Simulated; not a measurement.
**ScOF (P4/nmm): displacement scan with seeded SCF runs**

Wanted for ScOF (P4/nmm): a displacement scan with seeded SCF runs.

Program: the Python package of the program. Level of theory: DFT LDA, plane waves, PAW. These are calculated values, not measurements.

### 1 The structure

The structure is tetragonal, space group P4/nmm (No. 129). The conventional cell has a = 3.628 Å, b = 3.628 Å, c = 5.172 Å, α = 90.00°, β = 90.00°, γ = 90.00°. Around Sc (site symmetry 4mm) lie 4 O at 2.10 Å and 4 F at 2.37 Å. O (site symmetry -4m2) has 4 Sc at 2.10 Å as nearest neighbours. F (site symmetry -4m2) has 4 Sc at 2.37 Å as nearest neighbours.

The script holds or builds the structure itself.

### 2 Script

walk_scof.py reads:

```python
"""Move one atom of ScOF step by step, each SCF seeded by the last."""

from dataclasses import dataclass

import dft
import numpy as np


@dataclass(frozen=True)
class RunConfig:
    functional: str = "LDA"
    ecut: int = 420
    k_spacing: float = 0.5
    filling: str = "Fixed"


cfg = RunConfig()

system = (
    dft.Lattice.of([3.62752, 0.0, 0.0], [0.0, 3.62752, 0.0], [0.0, 0.0, 5.172196])
    .atom("Sc", [0.5, 0.0, 0.705854])
    .atom("Sc", [0.0, 0.5, 0.294146])
    .atom("O", [0.0, 0.0, 0.5])
    .atom("O", [0.5, 0.5, 0.5])
    .atom("F", [0.5, 0.5, 0.0])
    .atom("F", [0.0, 0.0, 0.0])
)

start = np.array(system.resolved().sites[5].position)
previous, rows = None, []
for step in range(5):
    target = start + step * 0.01 * np.eye(3)[1]
    calculation = (
        system.move(5, to=target).calculation()
        .functional(cfg.functional)
        .basis(cfg.ecut)
        .kpoints(spacing=cfg.k_spacing)
        .occupations(cfg.filling)
        .forces()
    )
    session = calculation.session()
    if previous is not None:
        session.seed_next_step(previous)
    previous = session.plan(retain="wavefunctions").execute()
    report = previous.report
    rows.append((step, report["lagrangian_ev"], float(np.linalg.norm(report["forces_ev_ang"][5])), report["n_iterations"], report["n_symmetry_ops"]))
rows = [(row[0], 1000 * (row[1] - rows[0][1]), *row[2:]) for row in rows]
lines = [",".join(["step", "dE meV", "force on it eV/A", "iterations", "operations"])] + [",".join(f"{v:.4f}" if isinstance(v, float) else str(v) for v in row) for row in rows]
print("\n".join(lines))
with open("walk.csv", "w") as handle:
    handle.write("\n".join(lines) + "\n")
```

### 3 What the engine is handed

The engine receives this input (first run):

```yaml
crystal:
  lattice:
    - [3.62752, 0.0, 0.0]
    - [0.0, 3.62752, 0.0]
    - [0.0, 0.0, 5.172196]
  atoms:
    - { symbol: Sc, position: [0.5, 0.0, 0.705854] }
    - { symbol: Sc, position: [0.0, 0.5, 0.294146] }
    - { symbol: O, position: [0.0, 0.0, 0.5] }
    - { symbol: O, position: [0.5, 0.5, 0.5] }
    - { symbol: F, position: [0.5, 0.5, 0.0] }
    - { symbol: F, position: [0.0, 0.0, 0.0] }
basis:
  ecutwfc: 420.0
kpoints:
  mp_grid:
    kspacing: 0.5
hamiltonian:
  xc: lda
scf:
  occupations:
    method: fixed
output:
  forces: true
```

### 4 The run

Launch:

```
$ python walk_scof.py
```

The program printed:

```text
step,dE meV,force on it eV/A,iterations,operations
0,0.0000,0.0000,8,16
1,2.1645,0.1195,6,2
2,8.6843,0.2408,6,2
3,19.6357,0.3653,6,2
4,35.1402,0.4948,6,2
```

Wall time 13 s (1 thread of Intel Xeon Platinum 8488C (Sapphire Rapids), shared host); peak memory 0.41 GiB.

### 5 Inputs of later runs

The engine's inputs for some of the other runs:

Run 2, against run 1:

```diff
@@ -12 +12 @@
-    - { symbol: F, position: [0.0, 0.0, 0.0] }
+    - { symbol: F, position: [0.0, 0.01, 0.0] }
```

Run 3, against run 1:

```diff
@@ -12 +12 @@
-    - { symbol: F, position: [0.0, 0.0, 0.0] }
+    - { symbol: F, position: [0.0, 0.02, 0.0] }
```

Run 4, against run 1:

```diff
@@ -12 +12 @@
-    - { symbol: F, position: [0.0, 0.0, 0.0] }
+    - { symbol: F, position: [0.0, 0.03, 0.0] }
```

Lines on the test bed's own set-up are left out of the output.

### 6 Run by run

From the records of these 5 runs:

```tsv
run	shift of atom 6 from run 1 (Å)	energy from run 1 (meV/atom)	gap on the mesh (eV)	SCF cycles	CPU time (s)
1	0.000	0.00	4.26	8	1.2
2	0.036	0.36	4.26	6	2.6
3	0.073	1.45	4.26	6	2.5
4	0.109	3.27	4.27	6	2.6
5	0.145	5.86	4.27	6	2.6
```

### 7 Outcome

| quantity | value |
| --- | --- |
| runs compared | 5 |
| range of energy | 5.86 meV/atom |
| lowest point, shift of atom 6 from run 1 (Å) | 0.000 |

What this shows: The lowest point is at the first value of the scan; the highest lies 5.9 meV/atom above it. Notes:
- Spin is left out of this run.
- The structure comes from a database of computed cells and needn't be a stable or known phase.
- The first step keeps the crystal's symmetry; the moved atom lowers it.
